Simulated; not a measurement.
**SiGeH₃+ (triplet): one geometry, many settings**

Aim: run SiGeH₃+ (triplet) at one geometry under a spread of methods and options, and see what each costs and gives.

The runs use an electronic-structure code, Gaussian basis; the settings change from run to run.

20 further runs of the same task are left out: 9 that didn't finish, 11 set aside as unsound or not needed.

### 1 What is computed

The geometry is a PBE0/def2-TZVP stationary point (not a proven minimum) of the parent state, kept for this charge and spin. No spin-orbit coupling is included. The filled d shell of Ge may be among the frozen orbitals whatever the setting's name suggests; the logs give the count.

5 atoms, charge 1, spin multiplicity 3.

Atoms are counted from 1 here; the program's logs count them from 0.

Bond lengths: Si1–Ge2 2.440 Å, Si1–H3 1.499 Å, Si1–H4 1.492 Å, Si1–H5 1.492 Å. Angles: Ge2–Si1–H3 101.6°, Ge2–Si1–H4 116.0°, Ge2–Si1–H5 116.0°, H3–Si1–H4 107.3°, H3–Si1–H5 107.3°, H4–Si1–H5 107.7°.

### 2 NEVPT2(2,4)/6-31G*

Contents of in.yaml:

```yaml
crystal:
  periodic: [false, false, false]
  atoms:
    - {symbol: Si, position_ang: [-0.005941, 0.000000, 1.692878]}
    - {symbol: Ge, position_ang: [-0.001466, 0.000000, -0.747359]}
    - {symbol: H, position_ang: [1.461722, -0.000031, 1.996378]}
    - {symbol: H, position_ang: [-0.595235, 1.204279, 2.346671]}
    - {symbol: H, position_ang: [-0.595286, -1.204254, 2.346671]}
basis:
  gaussian: {orbitals: "6-31G*"}
total_charge: 1
magnetization: {spin_polarized: false, initial_magnetization: 2}
correlation: {method: sc_nevpt2, electrons: outside_noble_gas, active_space: {window: {electrons: 2, orbitals: 4}}}
scf: {lower_state_search: light}
output: {forces: true}
```

On the command line:

```console
dft run in.yaml --threads 1 --pin off --events-out ev --progress --plain --max-ram 2393MiB
```

Log:

```text
Functional definition: HF
  name "HF"
  cite "Fock, Z. Phys. 61, 126 (1930) doi:10.1007/BF01340294"
  parent pbe
  exchange = exact_x
  correlation = 0
571 factors; integrals over basis functions are off by at most 9.5e-4 eV
mean field evaluation 1: about -64364.2655 eV, gradient 1.2e1 eV
mean field evaluation 2: about -64364.2913 eV, gradient 1.2e1 eV
mean field evaluation 4: about -64365.7926 eV, gradient 2.1e0 eV
mean field evaluation 8: about -64365.8303 eV, gradient 3.4e-1 eV
mean field evaluation 16: about -64365.8370 eV, gradient 2.9e-6 eV
mean field evaluation 32: about -64365.8216 eV, gradient 3.3e-1 eV
mean field evaluation 64: about -64364.3196 eV, gradient 1.1e1 eV
mean field -64365.83702722 eV, -2365.4008820190 hartree, gradient 2.9e-6 eV, S^2 2.000000; 6 other end points of the search recorded, 0 dependent functions left out
reference -64365.83702722 eV, -2365.4008820190 hartree; 25, 23 occupied and 35, 37 virtual orbitals, 571 factors
state -64365.94590030 eV, -2365.4048830309 hartree
state -64365.94590030 eV, -2365.4048830309 hartree; corrected -64369.01303321 eV, -2365.5175980865 hartree
the calculation of the forces begins
Total energy: -64369.01303321 eV, -2365.5175980865 hartree
Atom 0 at    -0.005941     0.000000     1.692878 Å, force     0.344362    -0.000007     3.198482 eV/Å
Atom 1 at    -0.001466     0.000000    -0.747359 Å, force     0.000639     0.000000    -0.839263 eV/Å
Atom 2 at     1.461722    -0.000031     1.996378 Å, force    -0.153794     0.000003    -0.758306 eV/Å
Atom 3 at    -0.595235     1.204279     2.346671 Å, force    -0.095603     0.010490    -0.800457 eV/Å
Atom 4 at    -0.595286    -1.204254     2.346671 Å, force    -0.095604    -0.010486    -0.800457 eV/Å
Dipole moment:    -0.032623     0.000001    -0.013206 e Å
```

Wall time 7 s (1 thread of Arm Neoverse V2, shared host).

From the report: 8 determinants; active occupations 1.00, 1.00, 0.00, 0.00.

### 3 MRCISD+Q(relaxed)(4,3)/6-31G

Changes to in.yaml since step 2:

```diff
@@ -9,7 +9,5 @@
 basis:
-  gaussian: {orbitals: "6-31G*"}
+  gaussian: {orbitals: 6-31G}
 total_charge: 1
 magnetization: {spin_polarized: false, initial_magnetization: 2}
-correlation: {method: sc_nevpt2, electrons: outside_noble_gas, active_space: {window: {electrons: 2, orbitals: 4}}}
-scf: {lower_state_search: light}
-output: {forces: true}
+correlation: {method: fic_mrcisd_q_relaxed, electrons: outside_noble_gas, active_space: {window: {electrons: 4, orbitals: 3}}}
```

The command is unchanged.

Log (excerpt; [...] marks lines left out):

```text
Functional definition: HF
  name "HF"
  cite "Fock, Z. Phys. 61, 126 (1930) doi:10.1007/BF01340294"
  parent pbe
[...]
486 factors; integrals over basis functions are off by at most 2.9e-4 eV
[...]
mean field -64363.30000180 eV, -2365.3076480546 hartree, gradient 2.3e-6 eV, S^2 2.000000; 6 other end points of the search recorded, 0 dependent functions left out
reference -64363.30000180 eV, -2365.3076480546 hartree; 25, 23 occupied and 23, 25 virtual orbitals, 486 factors
state -64363.30000180 eV, -2365.3076480546 hartree
contracted CI cycle   1: correlation 0.00000000 eV, 0.0000000000 hartree, residual 1.07e1 eV
contracted CI cycle   2: correlation -2.56302711 eV, -0.0941895089 hartree, residual 1.98e0 eV
contracted CI cycle   3: correlation -2.67131802 eV, -0.0981691265 hartree, residual 5.63e-1 eV
contracted CI cycle   4: correlation -2.67978457 eV, -0.0984802665 hartree, residual 1.78e-1 eV
contracted CI cycle   5: correlation -2.68087793 eV, -0.0985204466 hartree, residual 6.71e-2 eV
contracted CI cycle   6: correlation -2.68103087 eV, -0.0985260673 hartree, residual 2.50e-2 eV
contracted CI cycle   7: correlation -2.68104824 eV, -0.0985267054 hartree, residual 8.27e-3 eV
contracted CI cycle   8: correlation -2.68105017 eV, -0.0985267766 hartree, residual 2.52e-3 eV
contracted CI cycle   9: correlation -2.68105033 eV, -0.0985267825 hartree, residual 7.65e-4 eV
contracted CI cycle  10: correlation -2.68105035 eV, -0.0985267831 hartree, residual 2.62e-4 eV
state -64363.30000180 eV, -2365.3076480546 hartree; corrected -64366.20048924 eV, -2365.4142390020 hartree
WARN: 1 active orbitals are nearly empty or full. The corrections depend on them more than the energy does, and are more stable in an active space without them
Total energy: -64366.20048924 eV, -2365.4142390020 hartree
```

Run time: 4.8 s. Hardware: 1 thread of Arm Neoverse V2, shared host.

From the report: 4 determinants; active occupations 2.00, 1.00, 1.00. The report marks this result as in doubt.

### 4 HF/cc-pVDZ

Changes to in.yaml since step 3:

```diff
@@ -9,5 +9,6 @@
 basis:
-  gaussian: {orbitals: 6-31G}
+  gaussian: {orbitals: cc-pVDZ, point_charges: [{charge: 1.00, position_ang: [4.340, 0.145, 0.867]}]}
 total_charge: 1
-magnetization: {spin_polarized: false, initial_magnetization: 2}
-correlation: {method: fic_mrcisd_q_relaxed, electrons: outside_noble_gas, active_space: {window: {electrons: 4, orbitals: 3}}}
+magnetization: {spin_polarized: true, initial_magnetization: 2}
+hamiltonian: {xc: hf}
+output: {forces: true, orbitals: {seedname: orbitals}}
```

Launched as before.

Log (excerpt; [...] marks lines left out):

```text
Functional definition: HF
  name "HF"
  cite "Fock, Z. Phys. 61, 126 (1930) doi:10.1007/BF01340294"
  parent pbe
[...]
640 factors; integrals over basis functions are off by at most 1.2e-3 eV
[...]
mean field -64370.38922158 eV, -2365.5681720763 hartree, gradient 9.4e-6 eV, S^2 2.015105; 2 other end points of the search recorded, 0 dependent functions left out
[...]
reference -64370.38922158 eV, -2365.5681720763 hartree; 25, 23 occupied and 35, 37 virtual orbitals, 640 factors
Total energy: -64370.38922158 eV, -2365.5681720763 hartree
Atom 0 at    -0.005941     0.000000     1.692878 Å, force     0.222113    -0.024316     3.436357 eV/Å
Atom 1 at    -0.001466     0.000000    -0.747359 Å, force    -0.525544    -0.004196    -1.287114 eV/Å
Atom 2 at     1.461722    -0.000031     1.996378 Å, force    -0.043814     0.003609    -0.490475 eV/Å
Atom 3 at    -0.595235     1.204279     2.346671 Å, force    -0.050016     0.109528    -0.893268 eV/Å
Atom 4 at    -0.595286    -1.204254     2.346671 Å, force    -0.047818    -0.099069    -0.884172 eV/Å
Dipole moment:    -0.342413    -0.006831    -0.102807 e Å
```

Run time: 2.1 s. Hardware: 1 thread of Arm Neoverse V2, shared host.

From the report: ⟨S²⟩ of the determinant 2.015 (pure triplet: 2.00).

### 5 MP2 on UHF/def2-mTZVP

Changes to in.yaml since step 4:

```diff
@@ -9,6 +9,6 @@
 basis:
-  gaussian: {orbitals: cc-pVDZ, point_charges: [{charge: 1.00, position_ang: [4.340, 0.145, 0.867]}]}
+  gaussian: {orbitals: def2-mTZVP}
 total_charge: 1
 magnetization: {spin_polarized: true, initial_magnetization: 2}
-hamiltonian: {xc: hf}
-output: {forces: true, orbitals: {seedname: orbitals}}
+correlation: {method: mp2, electrons: outside_noble_gas}
+scf: {lower_state_search: off}
```

Same command.

Log (excerpt; [...] marks lines left out):

```text
Functional definition: HF
  name "HF"
  cite "Fock, Z. Phys. 61, 126 (1930) doi:10.1007/BF01340294"
  parent pbe
[...]
630 factors; integrals over basis functions are off by at most 7.6e-4 eV
[...]
mean field -64374.02985299 eV, -2365.7019628126 hartree, gradient 1.9e-6 eV, S^2 2.014310; 0 other end points of the search recorded, 0 dependent functions left out
19 core orbitals not correlated: weight in the atoms' cores, before any rotation towards them, 1.000 or more for the frozen orbitals, at most 0.000 for the correlated occupied ones
reference -64374.02985299 eV, -2365.7019628126 hartree; 6, 4 occupied and 42, 44 virtual orbitals, 630 factors
second order -3.14777843 eV of doubles, -0.00000000 eV of singles
Total energy: -64377.17763141 eV, -2365.8176415362 hartree
Checks for a lower state left out: stability, starts, cluster_reference, orbital_swaps, neighbouring_geometries, increment
```

It took 0.57 s on 1 thread of Arm Neoverse V2, shared host.

From the report: ⟨S²⟩ of the determinant 2.014 (pure triplet: 2.00).

### 6 MP2 on UHF/cc-pVDZ

Changes to in.yaml since step 5:

```diff
@@ -9,3 +9,3 @@
 basis:
-  gaussian: {orbitals: def2-mTZVP}
+  gaussian: {orbitals: cc-pVDZ}
 total_charge: 1
@@ -13,2 +13,2 @@
 correlation: {method: mp2, electrons: outside_noble_gas}
-scf: {lower_state_search: off}
+output: {forces: true}
```

The command is unchanged.

Log (excerpt; [...] marks lines left out):

```text
Functional definition: HF
  name "HF"
  cite "Fock, Z. Phys. 61, 126 (1930) doi:10.1007/BF01340294"
  parent pbe
[...]
640 factors; integrals over basis functions are off by at most 1.2e-3 eV
[...]
mean field -64373.33462390 eV, -2365.6764136149 hartree, gradient 2.1e-6 eV, S^2 2.014998; 6 other end points of the search recorded, 0 dependent functions left out
19 core orbitals not correlated: weight in the atoms' cores, before any rotation towards them, 1.000 or more for the frozen orbitals, at most 0.000 for the correlated occupied ones
reference -64373.33462390 eV, -2365.6764136149 hartree; 6, 4 occupied and 35, 37 virtual orbitals, 640 factors
second order -3.71698915 eV of doubles, -0.00000000 eV of singles
[...]
Total energy: -64377.05161305 eV, -2365.8130104468 hartree
Atom 0 at    -0.005941     0.000000     1.692878 Å, force     0.296206    -0.000006     2.944145 eV/Å
Atom 1 at    -0.001466     0.000000    -0.747359 Å, force     0.008747    -0.000000    -0.798081 eV/Å
Atom 2 at     1.461722    -0.000031     1.996378 Å, force    -0.017515     0.000000    -0.717425 eV/Å
Atom 3 at    -0.595235     1.204279     2.346671 Å, force    -0.143717     0.110931    -0.714319 eV/Å
Atom 4 at    -0.595286    -1.204254     2.346671 Å, force    -0.143722    -0.110924    -0.714319 eV/Å
Dipole moment:    -0.030400     0.000001    -0.025220 e Å
```

Run time: 3.2 s. Hardware: 1 thread of Arm Neoverse V2, shared host.

From the report: ⟨S²⟩ of the determinant 2.015 (pure triplet: 2.00).

### 7 CASCI(12,8)/STO-3G

Changes to in.yaml since step 6:

```diff
@@ -9,6 +9,6 @@
 basis:
-  gaussian: {orbitals: cc-pVDZ}
+  gaussian: {orbitals: STO-3G}
 total_charge: 1
-magnetization: {spin_polarized: true, initial_magnetization: 2}
-correlation: {method: mp2, electrons: outside_noble_gas}
-output: {forces: true}
+magnetization: {spin_polarized: false, initial_magnetization: 2}
+correlation: {active_space: {window: {electrons: 12, orbitals: 8}, fixed_orbitals: true, states: [{multiplicity: 3, weights: [0.5, 1]}]}}
+accuracy: high
```

The command is unchanged.

Log:

```text
Functional definition: HF
  name "HF"
  cite "Fock, Z. Phys. 61, 126 (1930) doi:10.1007/BF01340294"
  parent pbe
  exchange = exact_x
  correlation = 0
434 factors; integrals over basis functions are off by at most 6.6e-9 eV
mean field evaluation 1: about -63642.0989 eV, gradient 7.2e0 eV
mean field evaluation 2: about -63642.1105 eV, gradient 7.1e0 eV
mean field evaluation 4: about -63642.7020 eV, gradient 8.5e-1 eV
mean field evaluation 8: about -63642.7329 eV, gradient 7.9e-3 eV
mean field evaluation 16: about -63642.6778 eV, gradient 2.0e-5 eV
mean field evaluation 32: about -63642.7322 eV, gradient 4.9e-2 eV
mean field -63642.73286961 eV, -2338.8272943644 hartree, gradient 3.1e-8 eV, S^2 2.000000; 6 other end points of the search recorded, 0 dependent functions left out
reference -63642.73286961 eV, -2338.8272943644 hartree; 25, 23 occupied and 5, 7 virtual orbitals, 434 factors
state -63642.93543402 eV, -2338.8347384690 hartree
state -63642.85799857 eV, -2338.8318927690 hartree
Total energy: -63642.88381039 eV, -2338.8328413357 hartree
```

Wall time 0.45 s (1 thread of Arm Neoverse V2, shared host).

From the report: 390 determinants; active occupations (of the averaged states) 2.00, 2.00, 2.00, 2.00, 1.98, 1.00, 0.67, 0.35.

### 8 BCCD on UHF/cc-pVDZ

Contents of in.yaml:

```yaml
crystal:
  periodic: [false, false, false]
  atoms:
    - {symbol: Si, position_ang: [-0.005941, 0.000000, 1.692878]}
    - {symbol: Ge, position_ang: [-0.001466, 0.000000, -0.747359]}
    - {symbol: H, position_ang: [1.461722, -0.000031, 1.996378]}
    - {symbol: H, position_ang: [-0.595235, 1.204279, 2.346671]}
    - {symbol: H, position_ang: [-0.595286, -1.204254, 2.346671]}
basis:
  gaussian: {orbitals: cc-pVDZ}
total_charge: 1
magnetization: {spin_polarized: true, initial_magnetization: 2}
correlation: {method: bccd, electrons: outside_noble_gas}
scf: {lower_state_search: off}
```

Launched as before.

Log (excerpt; [...] marks lines left out):

```text
Functional definition: HF
  name "HF"
  cite "Fock, Z. Phys. 61, 126 (1930) doi:10.1007/BF01340294"
  parent pbe
[...]
640 factors; integrals over basis functions are off by at most 1.2e-3 eV
[...]
mean field -64373.33462390 eV, -2365.6764136149 hartree, gradient 2.1e-6 eV, S^2 2.014998; 0 other end points of the search recorded, 0 dependent functions left out
19 core orbitals not correlated: weight in the atoms' cores, before any rotation towards them, 1.000 or more for the frozen orbitals, at most 0.000 for the correlated occupied ones
reference -64373.33462390 eV, -2365.6764136149 hartree; 6, 4 occupied and 35, 37 virtual orbitals, 640 factors
second order -3.71698915 eV of doubles, -0.00000000 eV of singles
cycle   1  -4.48341292 eV  change   -7.7e-1 eV  update   7.3e-2
[...]
cycle  11  -4.78790648 eV  change    1.1e-6 eV  update   9.9e-6
Total energy: -64378.12253038 eV, -2365.8523659328 hartree
Checks for a lower state left out: stability, starts, cluster_reference, orbital_swaps, neighbouring_geometries, increment
```

Run time: 1.3 s. Hardware: 1 thread of Arm Neoverse V2, shared host.

From the report: ⟨S²⟩ of the determinant 2.015 (pure triplet: 2.00); correlation -4.7879 eV; largest double amplitude 0.06.

### 9 MP2 on UHF/6-31G

Changes to in.yaml since step 8:

```diff
@@ -9,6 +9,5 @@
 basis:
-  gaussian: {orbitals: cc-pVDZ}
+  gaussian: {orbitals: 6-31G, point_charges: [{charge: -1.00, position_ang: [6.120, -0.757, -0.306]}]}
 total_charge: 1
 magnetization: {spin_polarized: true, initial_magnetization: 2}
-correlation: {method: bccd, electrons: outside_noble_gas}
-scf: {lower_state_search: off}
+correlation: {method: mp2, electrons: outside_noble_gas}
```

Same command.

Log:

```text
Functional definition: HF
  name "HF"
  cite "Fock, Z. Phys. 61, 126 (1930) doi:10.1007/BF01340294"
  parent pbe
  exchange = exact_x
  correlation = 0
486 factors; integrals over basis functions are off by at most 2.9e-4 eV
mean field evaluation 1: about -64364.3152 eV, gradient 9.1e0 eV
mean field evaluation 2: about -64364.4041 eV, gradient 9.1e0 eV
mean field evaluation 4: about -64365.6531 eV, gradient 1.4e0 eV
mean field evaluation 8: about -64365.6971 eV, gradient 1.1e-1 eV
mean field evaluation 16: about -64365.1744 eV, gradient 4.7e0 eV
mean field evaluation 32: about -64365.5386 eV, gradient 7.2e-1 eV
mean field -64365.69781378 eV, -2365.3957660193 hartree, gradient 3.2e-6 eV, S^2 2.009357; 4 other end points of the search recorded, 0 dependent functions left out
19 core orbitals not correlated: weight in the atoms' cores, before any rotation towards them, 1.000 or more for the frozen orbitals, at most 0.000 for the correlated occupied ones
reference -64365.69781378 eV, -2365.3957660193 hartree; 6, 4 occupied and 23, 25 virtual orbitals, 486 factors
second order -1.98660515 eV of doubles, -0.00000000 eV of singles
Total energy: -64367.68441893 eV, -2365.4687724120 hartree
```

It took 0.93 s on 1 thread of Arm Neoverse V2, shared host.

From the report: ⟨S²⟩ of the determinant 2.009 (pure triplet: 2.00).

### 10 HF/cc-pVDZ

Changes to in.yaml since step 9:

```diff
@@ -9,5 +9,7 @@
 basis:
-  gaussian: {orbitals: 6-31G, point_charges: [{charge: -1.00, position_ang: [6.120, -0.757, -0.306]}]}
+  gaussian: {orbitals: cc-pVDZ, point_charges: [{charge: 1.00, position_ang: [6.128, 0.033, -0.266]}]}
 total_charge: 1
 magnetization: {spin_polarized: true, initial_magnetization: 2}
-correlation: {method: mp2, electrons: outside_noble_gas}
+hamiltonian: {xc: hf}
+accuracy: high
+output: {forces: true, orbitals: {seedname: orbitals}}
```

Launched as before.

Log (excerpt; [...] marks lines left out):

```text
Functional definition: HF
  name "HF"
  cite "Fock, Z. Phys. 61, 126 (1930) doi:10.1007/BF01340294"
  parent pbe
[...]
1298 factors; integrals over basis functions are off by at most 4.4e-9 eV
[...]
mean field -64371.04379268 eV, -2365.5922271204 hartree, gradient 1.6e-8 eV, S^2 2.015205; 5 other end points of the search recorded, 0 dependent functions left out
[...]
reference -64371.04379268 eV, -2365.5922271204 hartree; 25, 23 occupied and 35, 37 virtual orbitals, 1298 factors
Total energy: -64371.04379268 eV, -2365.5922271204 hartree
Atom 0 at    -0.005941     0.000000     1.692878 Å, force     0.620791    -0.024787     3.556797 eV/Å
Atom 1 at    -0.001466     0.000000    -0.747359 Å, force    -0.456350     0.008333    -1.200142 eV/Å
Atom 2 at     1.461722    -0.000031     1.996378 Å, force    -0.200130    -0.006325    -0.526303 eV/Å
Atom 3 at    -0.595235     1.204279     2.346671 Å, force    -0.140471     0.097055    -0.919606 eV/Å
Atom 4 at    -0.595286    -1.204254     2.346671 Å, force    -0.141314    -0.079356    -0.902697 eV/Å
Dipole moment:    -0.184313     0.002956    -0.039001 e Å
```

Wall time 8.5 s (1 thread of Arm Neoverse V2, shared host).

From the report: ⟨S²⟩ of the determinant 2.015 (pure triplet: 2.00).

### 11 The runs in one table

Where basis and cores are those of an earlier UCCSDT(Q)/cc-pVDZ run (-64378.2816 eV), and the state is the same kind, the miss against it is given. † marks a result that the program doubts.

```
                                      level         correlated  functions  energy (eV)  from UCCSDT(Q) (meV)    time
                         NEVPT2(2,4)/6-31G*  outside noble gas         60  -64369.0130                           7 s
             MRCISD+Q(relaxed)(4,3)/6-31G †  outside noble gas         48  -64366.2005                         4.8 s
         HF/cc-pVDZ (beside a point charge)                            60  -64370.3892                         2.1 s
                      MP2 on UHF/def2-mTZVP  outside noble gas         67  -64377.1776                        0.57 s
                         MP2 on UHF/cc-pVDZ  outside noble gas         60  -64377.0516                1230.0   3.2 s
CASCI(12,8)/STO-3G (mean of several states)                            30  -63642.8838                        0.45 s
                        BCCD on UHF/cc-pVDZ  outside noble gas         60  -64378.1225                 159.1   1.3 s
   MP2 on UHF/6-31G (beside a point charge)  outside noble gas         48  -64367.6844                        0.93 s
         HF/cc-pVDZ (beside a point charge)                            60  -64371.0438                         8.5 s
```

### 12 Outcome

| quantity | value |
| --- | --- |
| runs | 9 |
| quickest | CASCI(12,8)/STO-3G (mean of several states), 0.45 s |
| slowest | HF/cc-pVDZ (beside a point charge), 8.5 s |

What this shows: Total energies in different bases, with other cores or another treatment of relativity can't be set against each other. HF/cc-pVDZ (beside a point charge) took 19 times as long as CASCI(12,8)/STO-3G (mean of several states); the jobs differ in more than the method. Among the correlated runs with a miss given, it spans +159 to +1230 meV.
